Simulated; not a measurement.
**RbTe4: one candidate of a structure search**

Aim: relax a trial structure of RbTe4 and see where it ends.

Computed with an electronic-structure code (DFT PBE, scalar-relativistic, plane waves, PAW, unless a step's input says otherwise).

## (1) Starting point

It takes space group P-6c2 (No. 188, hexagonal). The conventional cell has a = 5.790 Å, b = 5.790 Å, c = 8.334 Å, α = 90.00°, β = 90.00°, γ = 120.00°. Rb (site symmetry 32) has 9 Te at 3.29 to 3.34 Å as nearest neighbours. Te (site symmetry m) has 6 Te at 2.68 to 3.24 Å and 2 Rb at 3.29 Å as nearest neighbours. Te (site symmetry 32) has 6 Te at 2.80 Å and 3 Rb at 3.34 Å as nearest neighbours.

Structure file:

```
CELL_PARAMETERS angstrom
5.79031 0.00000 0.00000
-2.89516 5.01456 0.00000
0.00000 0.00000 8.33421
ATOMIC_POSITIONS crystal
Rb 0.66667 0.33333 0.00000
Rb 0.66667 0.33333 0.50000
Te 0.08912 0.78873 0.75000
Te 0.21127 0.30039 0.75000
Te 0.69961 0.91088 0.75000
Te 0.69961 0.78873 0.25000
Te 0.21127 0.91088 0.25000
Te 0.08912 0.30039 0.25000
Te 0.33333 0.66667 0.50000
Te 0.33333 0.66667 0.00000
```

Recipe of the guess: 4-, 6-connected net of one element, guests in its cages (P-6c2, No. 188). Its size is a rough estimate.

## (2) A first look at the guess

Contents of input.yaml:

```yaml
crystal:
  lattice:
    - [5.79031077, 0.0, 0.0]
    - [-2.89515539, 5.01455623, 0.0]
    - [0.0, 0.0, 8.3342086]
  atoms:
    - { symbol: Rb, position: [0.66666667, 0.33333333, 0.0] }
    - { symbol: Rb, position: [0.66666667, 0.33333333, 0.5] }
    - { symbol: Te, position: [0.08911833, 0.78873264, 0.75] }
    - { symbol: Te, position: [0.21126736, 0.30038569, 0.75] }
    - { symbol: Te, position: [0.69961431, 0.91088167, 0.75] }
    - { symbol: Te, position: [0.69961431, 0.78873264, 0.25] }
    - { symbol: Te, position: [0.21126736, 0.91088167, 0.25] }
    - { symbol: Te, position: [0.08911833, 0.30038569, 0.25] }
    - { symbol: Te, position: [0.33333333, 0.66666667, 0.5] }
    - { symbol: Te, position: [0.33333333, 0.66666667, 0.0] }
basis:
  ecutwfc: 420
kpoints:
  mp_grid: { grid: [3, 3, 2] }
hamiltonian:
  xc: pbe
scf:
  occupations: { method: gaussian, width: 0.1 }
  lower_state_search: "off"
output:
  forces: true
  stress: true
  eigenvalues: true
```

Started as:

```bash
$ dft run input.yaml --threads 1 --pin off --max-ram 2560MiB --backend cpu --events-out ev --progress --plain --runs-dir out
```

Output (excerpt; [...] marks lines left out):

```text
Warning: RAYON_NUM_THREADS=1 ignored (pool sized by the plan → 1); use --threads N
[...]
Pseudopotentials: kind: paw
Pseudopotential: Rb, paw, valence charge 9, recommended cutoff 420 eV (normal), Rb.paw
Pseudopotential: Te, paw, valence charge 16, recommended cutoff 420 eV (normal), Te.paw
Functional definition: PBE
[...]
Crystal: 10 atoms, lattice volume = 241.991 Å³
Basis set: ecut = 420 eV, 4743 PW (Γ), exchange–correlation on 80×80×120 points (8 copies of the dense FFT grid, shifted against one another)
Bands: 88, of which v1, the nominal top of the filled ones, is band 73 counted from 1 (72 counted from 0)
Symmetry: 12 space group operations
Space group: P-6c2 (ITA 188), of the structure as read, at distance tolerance 6.2e-5 Å
[...]
Entropy (-TS):   -0.032957 eV (-3.296 meV/atom)
Fermi energy:    14.364768 eV
[...]
--- Forces (eV/Å), atoms counted from 1 ---
  atom   1  Rb    -0.00000000     0.00000000     0.00000000
  atom   2  Rb    -0.00000000     0.00000000    -0.00000000
  atom   3  Te     0.51780931    -1.41862201     0.00000000
  atom   4  Te     0.96965805     1.15774702     0.00000000
  atom   5  Te    -1.48746736     0.26087499     0.00000000
  atom   6  Te    -0.51780931    -1.41862201     0.00000000
  atom   7  Te     1.48746736     0.26087499     0.00000000
  atom   8  Te    -0.96965805     1.15774702     0.00000000
[...]
--- Stress (GPa, compression-positive) ---
       42.196356       0.000000       0.000000
       -0.000000      42.196356       0.000000
        0.000000       0.000000      32.814849
  P = ⅓ Tr σ = 39.0692 GPa (390.692 kbar)
--- Band table (eV; the first three rows and the last of 6) ---
[...]
```

It took 12 s on 1 thread of Arm Neoverse V1, shared host; peak memory 0.47 GiB.

Read-out: pressure 39.1 GPa, largest force 1.51 eV/Å, gap on this mesh none (metal). A guess like this is first relaxed loosely on the coarse mesh.

(Part 1 of 3 ends here.)
